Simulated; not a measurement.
# ThPd2B2C (ThB2Pd2C-type): Hubbard U from linear response, part 3 of 4

What U does linear response give for ThPd2B2C (ThB2Pd2C-type), and how much does it depend on the protocol?

DFT with U by linear response, scalar-relativistic, plane waves, PAW. The steps go on from the part before.

## Step 4: PBEsol, one shot, started from U = 0, 2×2×2 q-mesh, all-electron orthogonalised atomic projectors

Contents of input.yaml:

```yaml
crystal:
  lattice:
    - [-1.9237490056, 1.9237490056, 5.3918606797]
    - [1.9237490056, -1.9237490056, 5.3918606797]
    - [1.9237490056, 1.9237490056, -5.3918606797]
  atoms:
    - { symbol: B, position: [0.1380253569, 0.1380253569, 0.0] }
    - { symbol: B, position: [0.8619746431, 0.8619746431, 0.0] }
    - { symbol: C, position: [0.0, 0.0, 0.0] }
    - { symbol: Pd, position: [0.75, 0.25, 0.5] }
    - { symbol: Pd, position: [0.25, 0.75, 0.5] }
    - { symbol: Th, position: [0.5, 0.5, 0.0] }
basis:
  ecutwfc: 420
  ecutrho_ratio: 4
kpoints:
  mp_grid: { grid: [10, 10, 10] }
hamiltonian:
  xc: pbesol
  hubbard:
    sites: [{ species: Th, l: f, u_eff: linear-response }]
    lr: { qmesh: [2, 2, 2] }
scf:
  occupations: { method: gaussian, width: 0.05 }
output:
  forces: true
  stress: true
  eigenvalues: true
  populations: true
  hubbard: { sites: [{ species: Th, l: f }] }
  dos: { projected: true, de: 0.02 }
  write_density: true
  write_potential: true
  elf: true
  volumetric_format: npy
```

On the command line:

```
> dft run input.yaml --threads 8 --pin off --max-ram 12288MiB --backend cpu --events-out ev --progress --plain --runs-dir out
```

The log of the run:

```text
Warning: output.stress: scf.convergence.dr2_threshold = 1e-7 eV (the SCF's general default) is looser than the 6e-10 eV advised for a printed stress (1e-10 eV for each atom of the cell: 6). What an SCF threshold leaves in a stress goes as its square root, and in the free energy as the threshold itself, and one threshold admits the most on a small cell: of the crystals measured, under no hybrid functional and no lock of the moments, on runs that ended without the residual-converged pass, on stresses that held no estimate of that error, the worst erred by over 100 MPa in a component at 1e-7 eV an atom and by under 5 at 1e-10. Set scf.convergence.dr2_threshold to 6e-10 eV or tighter. The threshold is an SCF's pass mark: one that does not reach it within its budget of iterations ends unconverged, or closes short of it on a stop that the run arms, and scf.convergence.dr2_threshold's page says what that costs each kind of run
Warning: RAYON_NUM_THREADS=8 ignored (pool sized by the plan → 8); use --threads N
B: projections on atomic orbitals take those of the free atom [He] 2s2 2p1, of charge +0.00 (hamiltonian.pseudopotentials.projection_atoms); the dataset's partial waves leave at most 3.0e-9 of an orbital's norm unspanned inside its sphere
C: projections on atomic orbitals take those of the free atom [He] 2s2 2p2, of charge +0.00 (hamiltonian.pseudopotentials.projection_atoms); the dataset's partial waves leave at most 3.7e-9 of an orbital's norm unspanned inside its sphere
Pd: projections on atomic orbitals take those of the free atom [Ar 3d10] 4s2 4p6 4d10, of charge +0.00 (hamiltonian.pseudopotentials.projection_atoms); the dataset's partial waves leave at most 1.0e-5 of an orbital's norm unspanned inside its sphere
Th: projections on atomic orbitals take those of the free atom [Xe 4f14 5d10] 5f0 6s2 6p6 6d2 7s2, of charge +0.00 (hamiltonian.pseudopotentials.projection_atoms); the dataset's partial waves leave at most 9.8e-5 of an orbital's norm unspanned inside its sphere
Engine: dft, aarch64-unknown-linux-gnu
Pseudopotentials: kind: paw
Pseudopotential: B, paw, valence charge 3, recommended cutoff 420 eV (normal), B.paw
Pseudopotential: C, paw, valence charge 4, recommended cutoff 420 eV (normal), C.paw
Pseudopotential: Pd, paw, valence charge 18, recommended cutoff 420 eV (normal), Pd.paw
Pseudopotential: Th, paw, valence charge 12, recommended cutoff 420 eV (normal), Th.paw
Functional definition: PBEsol
  exchange = pbesol_x
  correlation = pbesol_c
davidson cushion auto → on  (block headroom 6 < Hubbard manifold empty extent 7; pin scf.eigensolver.cushion to override)
LR-U cycle 1: input U_eff = [0.000] eV
Crystal: 6 atoms, lattice volume = 79.817 Å³
Basis set: ecut = 420 eV, 1567 PW (Γ), exchange–correlation on 90×90×90 points (8 copies of the dense FFT grid, shifted against one another)
Bands: 35, of which v1, the nominal top of the filled ones, is band 29 counted from 1 (28 counted from 0)
Symmetry: 16 space group operations
Space group: I4/mmm (ITA 139), of the structure as read, at distance tolerance 4.3e-5 Å
k-points: 102 of 1000
Non-local potential: B, projectors of the file, l = 0: 2, l = 1: 2, l = 2: 1
Non-local potential: C, projectors of the file, l = 0: 2, l = 1: 2, l = 2: 1
Non-local potential: Pd, projectors of the file, l = 0: 2, l = 1: 2, l = 2: 2, l = 3: 1
Non-local potential: Th, projectors of the file, l = 0: 3, l = 1: 2, l = 2: 2, l = 3: 3
PAW form: soft (Blöchl's): semilocal exchange-correlation on the pseudo side does not see the compensation charge
PAW frozen core: B, regenerated for the run's functional, and the local potential with it (the file was generated under x = pbe(κ = 0.804, μ = 0.2195149727645171), c = pbe(β = 0.06672455060314922))
PAW frozen core: C, regenerated for the run's functional, and the local potential with it (the file was generated under x = pbe(κ = 0.804, μ = 0.2195149727645171), c = pbe(β = 0.06672455060314922))
PAW frozen core: Pd, regenerated for the run's functional, and the local potential with it (the file was generated under x = pbe(κ = 0.804, μ = 0.2195149727645171), c = pbe(β = 0.06672455060314922))
PAW frozen core: Th, regenerated for the run's functional, and the local potential with it (the file was generated under x = pbe(κ = 0.804, μ = 0.2195149727645171), c = pbe(β = 0.06672455060314922))
PAW one-centre angular grid: B, 110 points (default); XC on 64 Gauss nodes
PAW one-centre angular grid: C, 110 points (default); XC on 64 Gauss nodes
PAW one-centre angular grid: Pd, 590 points (default); XC on 64 Gauss nodes
PAW one-centre angular grid: Th, 590 points (default); XC on 64 Gauss nodes
Initial density: superposition of atomic densities (chi_scale 0.1, normalization cell, long waves kept (reshape's long-wave potential 0.00 eV rms))
Initial wavefunctions: pseudopotential atomic-orbital guess
Functional: x = pbesol(κ = 0.804, μ = 0.12345679012345678), c = pbesol(β = 0.046)
SCF iter   1: F=—  HF=-27461.243577 eV  |F-HF|=—  |Δ(HF+E_count)|=         —  Δρ=5.99e-1  dr2=7.53e2  ethr=1.00e-1  ⟨swp⟩=3.1  Hψ=11177  notcnv=0
preconditioner: auto → Kerker (q_TF=auto, 2.587 Å⁻¹)  [metal: Δε(μ)=0.008 eV  Ē_g=7.510 eV  σ=0.050 eV  W_gap=0.09  n_scr=32 (ndim 8)  ℏωp=26.3 eV  f_vac=0.000  D(μ)=11.04/eV (n_scr^D=164)]
SCF iter   2: F=—  HF=-27445.849766 eV  |F-HF|=—  |Δ(HF+E_count)|=    1.54e1  Δρ=3.00e-1  dr2=8.72e1  ethr=1.00e-1  ⟨swp⟩=4.9  Hψ=13007  notcnv=0
SCF iter   3: F=—  HF=-27430.604615 eV  |F-HF|=—  |Δ(HF+E_count)|=    1.52e1  Δρ=1.40e-1  dr2=2.51e1  ethr=1.00e-1  ⟨swp⟩=2.2  Hψ=7873  notcnv=0
SCF iter   4: F=—  HF=-27425.865488 eV  |F-HF|=—  |Δ(HF+E_count)|=    4.74e0  Δρ=5.11e-2  dr2=4.22e0  ethr=4.33e-2  ⟨swp⟩=4.6  Hψ=8802  notcnv=0  defer=30
SCF iter   5: F=—  HF=-27424.877197 eV  |F-HF|=—  |Δ(HF+E_count)|=   9.88e-1  Δρ=2.39e-2  dr2=9.83e-1  ethr=7.28e-3  ⟨swp⟩=5.6  Hψ=9906  notcnv=0  defer=59
SCF iter   6: F=—  HF=-27424.712761 eV  |F-HF|=—  |Δ(HF+E_count)|=   1.64e-1  Δρ=7.48e-3  dr2=1.09e-1  ethr=1.69e-3  ⟨swp⟩=4.4  Hψ=8716  notcnv=0  defer=34
SCF iter   7: F=—  HF=-27424.694286 eV  |F-HF|=—  |Δ(HF+E_count)|=   1.85e-2  Δρ=3.40e-3  dr2=2.21e-2  ethr=1.88e-4  ⟨swp⟩=4.8  Hψ=9864  notcnv=0  defer=10
SCF iter   8: F=—  HF=-27424.692951 eV  |F-HF|=—  |Δ(HF+E_count)|=   1.34e-3  Δρ=1.69e-3  dr2=6.10e-3  ethr=3.81e-5  ⟨swp⟩=2.3  Hψ=7669  notcnv=0  defer=6
SCF iter   9: F=—  HF=-27424.691953 eV  |F-HF|=—  |Δ(HF+E_count)|=   9.97e-4  Δρ=6.68e-4  dr2=9.55e-4  ethr=1.05e-5  ⟨swp⟩=2.6  Hψ=7724  notcnv=0  defer=1
iter 10 solved again at ethr=4.51e-8 eV; its pass at ethr=1.65e-6 eV (dr2=2.62e-5 eV) is discarded
[... 7 lines left out ...]
SCF 1 converged in 16 iterations: F = -27424.691850 eV  dr2 = 1.41e-12
LR-U reference ψ shed before the perturbed-orbit SCFs — 0.08 GiB of wavefunction and exchange-operator storage released
NSCF: frozen V_eff on 102 k-points
NSCF: frozen V_eff on 564 k-points
DFPT response loops at q = (0, -0.5, 0) (fractional): preconditioner auto → Kerker (q_TF=auto, 2.587 Å⁻¹) (partly filled bands, converged f_vac=0.000); β = 1.00, the filter's whole step (`scf.mixing.beta` (0.50) is not read by the response loops under this deck's `scf.mixing.preconditioner`; to damp them name `kerker` or `kerker_dos`, under which they read `scf.mixing.beta`, and type it under 1.00, their step now; both keys bind the ground state too); Broyden in place of MSR1
NSCF: frozen V_eff on 342 k-points
DFPT response loops at q = (0, 0, -0.5) (fractional): mixed as the last ones told, above
NSCF: frozen V_eff on 102 k-points
DFPT response loops at q = (0, 0, 0) (fractional): mixed as the last ones told, above
NSCF: frozen V_eff on 204 k-points
DFPT response loops at q = (-0.5, -0.5, -0.5) (fractional): mixed as the last ones told, above
LR-U cycle 1: largest |computed − input| of the U and V asked for = 2.2476 eV
LR-U result after 1 cycle(s), on the 2×2×2 q mesh at shift [0, 0, 0]:
  orbit [5]: n₀ = 0.5998, χ₀ = -0.2860 eV⁻¹, χ = -0.1741 eV⁻¹, U = 2.248 eV (written back: yes)
  q = [0.0000, 0.0000, 0.0000], weight 0.1250: sites [5] shifted on 102 pairs of k-points with 35 bands, 5 passes, the loops' stops and last bands leave some 9.4e-5 eV⁻¹ in χ
  q = [0.0000, 0.0000, -0.5000], weight 0.2500: sites [5] shifted on 171 pairs of k-points with 35 bands, 5 passes, the loops' stops and last bands leave some 8.1e-5 eV⁻¹ in χ
  q = [0.0000, -0.5000, 0.0000], weight 0.5000: sites [5] shifted on 282 pairs of k-points with 35 bands, 5 passes, the loops' stops and last bands leave some 9.4e-5 eV⁻¹ in χ
  q = [-0.5000, -0.5000, -0.5000], weight 0.1250: sites [5] shifted on 102 pairs of k-points with 35 bands, 4 passes, the loops' stops and last bands leave some 1.1e-4 eV⁻¹ in χ
[... 1 line left out ...]
preconditioner: auto → Kerker (q_TF=auto, 2.587 Å⁻¹)  [metal: Δε(μ)=0.008 eV  Ē_g=7.945 eV  σ=0.050 eV  W_gap=0.08  n_scr=32 (ndim 8)  ℏωp=26.3 eV  f_vac=0.000  D(μ)=8.02/eV (n_scr^D=110)]
[... 1 line left out ...]
SCF iter   3: F=—  HF=-27426.234056 eV  |F-HF|=—  |Δ(HF+E_count)|=    9.40e0  Δρ=9.67e-2  dr2=1.04e1  ethr=3.10e-3  ⟨swp⟩=4.7  Hψ=9363  notcnv=0  defer=142
SCF iter   4: F=—  HF=-27424.372221 eV  |F-HF|=—  |Δ(HF+E_count)|=    1.86e0  Δρ=2.32e-2  dr2=6.05e-1  ethr=3.10e-3  ⟨swp⟩=5.0  Hψ=8967  notcnv=0  defer=151
SCF iter   5: F=—  HF=-27424.138607 eV  |F-HF|=—  |Δ(HF+E_count)|=   2.34e-1  Δρ=6.04e-3  dr2=3.62e-2  ethr=1.04e-3  ⟨swp⟩=5.3  Hψ=7651  notcnv=0  defer=150
SCF iter   6: F=—  HF=-27424.132193 eV  |F-HF|=—  |Δ(HF+E_count)|=   6.41e-3  Δρ=2.08e-3  dr2=5.88e-3  ethr=6.24e-5  ⟨swp⟩=3.6  Hψ=6586  notcnv=0  defer=152
SCF iter   7: F=—  HF=-27424.131537 eV  |F-HF|=—  |Δ(HF+E_count)|=   6.57e-4  Δρ=7.48e-4  dr2=1.22e-3  ethr=1.01e-5  ⟨swp⟩=2.5  Hψ=5056  notcnv=0  defer=148
SCF iter   8: F=—  HF=-27424.131419 eV  |F-HF|=—  |Δ(HF+E_count)|=   1.17e-4  Δρ=3.65e-4  dr2=3.42e-4  ethr=2.10e-6  ⟨swp⟩=1.0  Hψ=3452  notcnv=0  defer=148
SCF iter   9: F=—  HF=-27424.131385 eV  |F-HF|=—  |Δ(HF+E_count)|=   3.46e-5  Δρ=2.07e-4  dr2=1.06e-4  ethr=5.90e-7  ⟨swp⟩=1.3  Hψ=3451  notcnv=0  defer=148
SCF iter  10: F=—  HF=-27424.131371 eV  |F-HF|=—  |Δ(HF+E_count)|=   1.33e-5  Δρ=3.61e-5  dr2=1.94e-6  ethr=1.82e-7  ⟨swp⟩=2.3  Hψ=4847  notcnv=0  defer=147
SCF iter  11: F=—  HF=-27424.131391 eV  |F-HF|=—  |Δ(HF+E_count)|=   1.98e-5  Δρ=4.40e-6  dr2=1.79e-8  ethr=1.72e-10  ⟨swp⟩=16.8  Hψ=33065  notcnv=0
SCF iter  12: F=-27424.131391 eV  HF=-27424.131391 eV  |F-HF|=7.31e-10  |Δ(HF+E_count)|=   1.34e-9  Δρ=1.67e-6  dr2=1.92e-9  ethr=3.08e-11  ⟨swp⟩=6.1  Hψ=21622  notcnv=0
SCF 2 converged in 12 iterations: F = -27424.131391 eV  dr2 = 1.92e-9
SCF converged after 12 iterations
Free energy (F): -27424.131391 eV
Harris-Foulkes:  -27424.131391 eV  (|F-HF|=7.31e-10)
Internal energy: -27424.126127 eV  (E = F + TS)
E sigma→0 (E₀):  -27424.128759 eV
Entropy (-TS):   -0.005265 eV (-0.877 meV/atom)
Fermi energy:    16.810034 eV
--- Per-component energies (eV) ---
  E_band       = -323.081015
  E_kinetic    = 1435.183587
  E_local      = -5641.515381  (includes V_loc(G=0)·N_el)
  E_nonlocal   = 641.582964
  E_hartree    = 2347.441002
  E_xc         = -835.776709
  E_vxc        = -739.263082  (∫ρ·V_xc dr)
  E_hubbard    = 0.486029  (on-site DFT+U / exact-exchange correction)
  E_vhub       = 0.466730  (the Hubbard potential's part of the band-sum identity)
  E_paw        = -19486.036480  (= ΣΔE_a)
  E_vpaw       = -714.415915  (= ΣTr[D̂ρ^β])
  E_aug_tail   = 0.000472  (compensation charges beyond the density's cutoff)
  E_ewald      = -5886.284510
  E_core_change = 0.792899  (= ΣΔE_core)
  E_smearing   = -0.005265  (= −TS)
  E_closure    = 0.000000  (closes the sum)
  Σ components = -27424.131391   (vs F -27424.131391, Δ=0.00e0)
--- Forces (eV/Å), atoms counted from 1 ---
  atom   1  B     -0.00000000     0.00000000     0.30861182
  atom   2  B      0.00000000     0.00000000    -0.30861182
  atom   3  C      0.00000000     0.00000000     0.00000000
  atom   4  Pd     0.00000000     0.00000000     0.00000000
  atom   5  Pd     0.00000000     0.00000000     0.00000000
  atom   6  Th    -0.00000000     0.00000000     0.00000000
  max |Σ_I F_I| component: 5.55e-17 eV/Å
--- Stress (GPa, compression-positive) ---
       -5.081635      -0.000000       0.000000
       -0.000000      -5.081635       0.000000
        0.000000       0.000000      -4.119123
  P = ⅓ Tr σ = -4.7608 GPa (-47.608 kbar)
--- Band table (eV; the first three rows and the last of 102) ---
  k-point 0: bands = ["-68.4089", "-68.3650", "-34.2518", "-34.2518", "-34.1476", "-34.0966", "-34.0269", "-34.0269", "-23.1970", "-1.1432", "-0.8531", "-0.8531", "3.3571", "7.9714", "8.3664", "10.4997", "11.3455", "11.3589", "11.3589", "12.7972", "13.6018", "13.6018", "13.7917", "14.6550", "14.6550", "14.9664", "15.2597", "15.5488", "15.5488", "16.0855", "17.2686", "19.4011", "19.5253", "19.7863", "19.8381"]
  k-point 1: bands = ["-68.4067", "-68.3671", "-34.2546", "-34.2285", "-34.1451", "-34.0990", "-34.0514", "-34.0248", "-23.1904", "-1.1214", "-1.0187", "-0.9232", "3.6829", "7.9483", "8.5719", "10.5863", "11.0021", "11.4896", "11.5473", "12.7738", "13.3293", "13.4169", "13.8108", "14.1745", "14.3359", "14.8471", "14.8617", "15.6889", "15.9724", "16.4400", "17.2919", "19.5202", "19.7067", "19.7588", "19.8425"]
  k-point 2: bands = ["-68.4011", "-68.3726", "-34.2618", "-34.1672", "-34.1387", "-34.1154", "-34.1052", "-34.0193", "-23.1733", "-1.3179", "-1.1009", "-1.0660", "4.2388", "7.9019", "9.0901", "10.5092", "10.9087", "11.8538", "11.8898", "12.5958", "12.5998", "12.9754", "13.6222", "13.9041", "14.0940", "14.1820", "14.6107", "15.8938", "16.6771", "16.8925", "17.2287", "19.6550", "19.7093", "19.7558", "19.7942"]
  k-point 101: bands = ["-68.4089", "-68.3655", "-34.2515", "-34.2515", "-34.1478", "-34.0960", "-34.0269", "-34.0269", "-23.1957", "-1.2254", "-0.8457", "-0.8457", "3.4992", "7.3799", "9.5145", "10.1355", "11.2864", "11.2864", "11.3507", "12.8068", "12.8068", "13.1160", "14.0689", "14.3098", "14.8132", "14.8132", "14.9668", "16.0855", "16.6990", "18.0851", "18.0851", "18.8710", "19.3797", "19.3797", "19.5199"]
Occupation matrices written to <dir>
--- Löwdin populations: 6 sites ---
  site symbol       q [e]
     0      B      3.7707
     1      B      3.7707
     2      C      4.3809
     3     Pd     17.0615
     4     Pd     17.0615
     5     Th     11.6182
  spilling = 0.005800 (of n_electrons = 58.000000)
--- Occupation matrices: 1 shell (run DFT+U table (all-electron-ortho-atomic); ε = 1.47e-4) ---
  Th5 f_5F: site group D4h (4/mmm)
  Th5 f_5F -      Tr n = 0.2248  λ = 0.018 0.023 0.023 0.024 0.030 0.054 0.054  [z3 1.00 A2u(1.00) | 2× x(x2-3y2) 0.29 Eu(1.00) | xyz 1.00 B1u(1.00) | z(x2-y2) 1.00 B2u(1.00) | 2× xz2 0.29 Eu(1.00)]
  Tr n, λ and their labels are of the run-group-symmetrised matrices; stabiliser: 32 of 32 elements of G0×{1,Θ} (closed), max defect 1.3e-16 at τ = 3.1e-5
```

It took 72 s on 8 threads of Arm Neoverse V2, shared host; peak memory 1.9 GiB.

This gives: volume 13.303 Å³/atom, pressure -4.76 GPa, a metal on this mesh.

U = χ0⁻¹ − χ⁻¹ is taken from the full response matrices; their on-site elements and the result:

```tsv
shell on atoms	occupation in the state that responds	χ0 (1/eV)	χ (1/eV)	U (eV)
Th 6	0.60	-0.286	-0.174	2.25
```

The density of states, summed over windows 1 eV wide (Fermi level at zero):

```tsv
from	to	total	Pd 4d	B 2p	Th 6d	C 2p	Th 5f
-7	-6	2.80	1.14	0.81	0.09	0.24	0.02
-6	-5	4.39	2.39	1.10	0.23	0.44	0.02
-5	-4	6.29	4.15	1.00	0.36	0.48	0.05
-4	-3	5.19	3.94	0.50	0.25	0.21	0.05
-3	-2	6.35	4.45	0.41	0.42	0.75	0.09
-2	-1	2.13	0.93	0.38	0.30	0.27	0.06
-1	0	2.06	0.60	0.39	0.59	0.10	0.12
0	1	2.50	0.57	0.52	0.72	0.11	0.28
1	2	2.40	0.29	0.46	0.37	0.12	0.95
```

The projection uses the shells of the potentials' files: it has no valence p orbitals on Pd, so such weight is missing from the shares.

[end of part 3 of 4]
